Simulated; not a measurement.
# P2C2O: a trial structure relaxed

The task: take a trial cell of P2C2O to zero force and stress.

Program: an electronic-structure code. Level of theory: DFT PBE+D3(BJ), scalar-relativistic, plane waves, PAW. These are calculated values, not measurements.

### 1 Starting point

It takes space group Immm (No. 71, orthorhombic). Conventional cell: a = 3.867 Å, b = 5.089 Å, c = 7.471 Å, α = 90.00°, β = 90.00°, γ = 90.00°. Around P (site symmetry m2m) lie 1 P at 2.15 Å and 2 O at 2.43 Å. C (site symmetry mm2) is surrounded by 6 P at 2.66 to 2.68 Å and 4 O at 2.94 to 2.96 Å and 1 C at 3.03 Å. O (site symmetry mmm) has 4 P at 2.43 Å as nearest neighbours.

Coordinates:

```
CELL_PARAMETERS angstrom
-1.93330 2.54429 3.73545
1.93330 -2.54429 3.73545
1.93330 2.54429 -3.73545
ATOMIC_POSITIONS crystal
P 0.71090 0.50000 0.21090
P 0.28910 0.50000 0.78910
C 0.29729 0.79729 0.50000
C 0.70271 0.20271 0.50000
O 0.00000 0.00000 0.00000
```

The cell is invented: species swapped into a database cell of Dy2Ni2Sn (Immm, No. 71), with C on the Dy sites, P on the Ni sites and O on the Sn sites. Lengths come from tabulated atomic sizes and are only a guess.

### 2 Probe: one point on a coarse mesh

input.yaml reads:

```yaml
crystal:
  lattice:
    - [-1.93329982, 2.54429015, 3.73545091]
    - [1.93329982, -2.54429015, 3.73545091]
    - [1.93329982, 2.54429015, -3.73545091]
  atoms:
    - { symbol: P, position: [0.71090166, 0.5, 0.21090166] }
    - { symbol: P, position: [0.28909834, 0.5, 0.78909834] }
    - { symbol: C, position: [0.29728633, 0.79728633, 0.5] }
    - { symbol: C, position: [0.70271367, 0.20271367, 0.5] }
    - { symbol: O, position: [0.0, 0.0, 0.0] }
basis:
  ecutwfc: 420
kpoints:
  mp_grid: { grid: [6, 6, 6] }
hamiltonian:
  xc: pbe
  dispersion: d3bj
scf:
  occupations: { method: gaussian, width: 0.1 }
  lower_state_search: "off"
output:
  forces: true
  stress: true
  eigenvalues: true
```

Started as:

```bash
dft run input.yaml --threads 1 --pin off --max-ram 2560MiB --backend cpu --events-out ev --progress --plain --runs-dir out
```

What it wrote, cut to the lines that bear on the results:

```text
Warning: RAYON_NUM_THREADS=1 ignored (pool sized by the plan → 1); use --threads N
[...]
Pseudopotentials: kind: paw
Pseudopotential: P, paw, valence charge 5, recommended cutoff 420 eV (normal), P.paw
Pseudopotential: C, paw, valence charge 4, recommended cutoff 420 eV (normal), C.paw
Pseudopotential: O, paw, valence charge 6, recommended cutoff 420 eV (normal), O.paw
Functional definition: PBE
[...]
Crystal: 5 atoms, lattice volume = 73.497 Å³
Basis set: ecut = 420 eV, 1451 PW (Γ), exchange–correlation on 72×72×72 points (8 copies of the dense FFT grid, shifted against one another)
Bands: 17, of which v1, the nominal top of the filled ones, is band 12 counted from 1 (11 counted from 0)
Symmetry: 8 space group operations
Space group: Immm (ITA 71), of the structure as read, at distance tolerance 4.2e-5 Å
k-points: 46 of 216
[...]
WARN: dispersion: an atom stands within reach of a switch of its C6 between two reference coordination numbers of its element: through that C6 alone, e_disp changes by 0.025 eV or more while the distances to its neighbours run over a stretch of 0.05 Å that contains this geometry (sites [...]
SCF converged after 6 iterations
Free energy (F): -2566.457874 eV
[...]
E sigma→0 (E₀):  -2566.449122 eV
Entropy (-TS):   -0.017503 eV (-3.501 meV/atom)
Fermi energy:    5.075354 eV
[...]
--- Forces (eV/Å), atoms counted from 1 ---
  atom   1  P      0.00000000     1.91384895     0.00000000
  atom   2  P     -0.00000000    -1.91384895     0.00000000
  atom   3  C     -0.00000000    -0.00000000    -0.36419796
  atom   4  C      0.00000000     0.00000000     0.36419796
  atom   5  O     -0.00000000     0.00000000    -0.00000000
[...]
--- Stress (GPa, compression-positive) ---
      -22.942399       0.000000       0.000000
        0.000000     -11.747563      -0.000000
        0.000000      -0.000000     -24.639560
  P = ⅓ Tr σ = -19.7765 GPa (-197.765 kbar)
--- Band table (eV; the first three rows and the last of 46) ---
  k-point 0: bands = ["-11.9585", "-7.9759", "-3.1373", "-2.5419", "-2.2170", "0.6001", "1.1213", "1.4005", "1.9398", "3.5491", "3.8560", "3.9720", "4.2256", "5.5072", "6.0559", "6.6081", "8.0436"]
[...]
```

Run time: 7 s. Hardware: 1 thread of Arm Neoverse N1, shared host; peak memory 0.35 GiB.

Read-out: pressure -19.8 GPa, largest force 1.91 eV/Å, gap on this mesh none (metal). A cheap, loose relaxation comes first.

### 3 Spin check on a coarse mesh

input.yaml: that of step 2 with these lines changed.

```diff
@@ -8,5 +8,5 @@
     - { symbol: P, position: [0.28909834, 0.5, 0.78909834] }
-    - { symbol: C, position: [0.29728633, 0.79728633, 0.5] }
-    - { symbol: C, position: [0.70271367, 0.20271367, 0.5] }
-    - { symbol: O, position: [0.0, 0.0, 0.0] }
+    - { symbol: C, position: [0.29728633, 0.79728633, 0.5], spin: 1.0 }
+    - { symbol: C, position: [0.70271367, 0.20271367, 0.5], spin: 1.0 }
+    - { symbol: O, position: [0.0, 0.0, 0.0], spin: 1.0 }
 basis:
@@ -25 +25,4 @@
   eigenvalues: true
+  populations: true
+magnetization:
+  spin_polarized: true
```

Started as:

```bash
dft run input.yaml --threads 1 --pin off --max-ram 2560MiB --backend cpu --events-out ev --progress --plain --runs-dir out
```

What it wrote, cut to the lines that bear on the results:

```text
[...]
SCF converged after 25 iterations
Magnetization: 0.0000 μB (12.0000 up, 12.0000 down)
Absolute magnetization: 0.0000 μB (∫|ρ↑−ρ↓|, with the PAW one-centre terms)
Spin contamination: 0.0000 ħ² per cell (⟨S²⟩ above its minimum at these occupations)
[...]
  k-point 0 ↑: bands = ["-11.9585", "-7.9758", "-3.1373", "-2.5419", "-2.2169", "0.6002", "1.1213", "1.4006", "1.9399", "3.5492", "3.8561", "3.9721", "4.2256", "5.5073", "6.0560", "6.6082", "8.0437", "8.4864", "10.0989"]
[...]
--- Löwdin populations: 5 sites ---
  site symbol       q [e]    m [muB]
     0      P      4.3794    -0.0000
     1      P      4.3794    -0.0000
     2      C      4.2220     0.0000
     3      C      4.2220     0.0000
     4      O      6.5515    -0.0000
  spilling = 0.010245 (of n_electrons = 24.000000)
```

Run time: 41 s. Hardware: 1 thread of Arm Neoverse N1, shared host; peak memory 0.4 GiB.

Per atom:

```tsv
atom	Löwdin electrons
P1	4.38
P2	4.38
C3	4.22
C4	4.22
O5	6.55
```

The Löwdin counts miss 0.25 of the 24 electrons, which the atomic orbitals do not span, so they are no charges.

The same cell is solved with trial moments on C and O. The largest site moment that stays is 0.00 μB and the cell's total 0.00 μB. The workflow keeps spin only above 0.25 μB on a site, so the next run goes without spin.

(Part 1 of 3 ends here.)
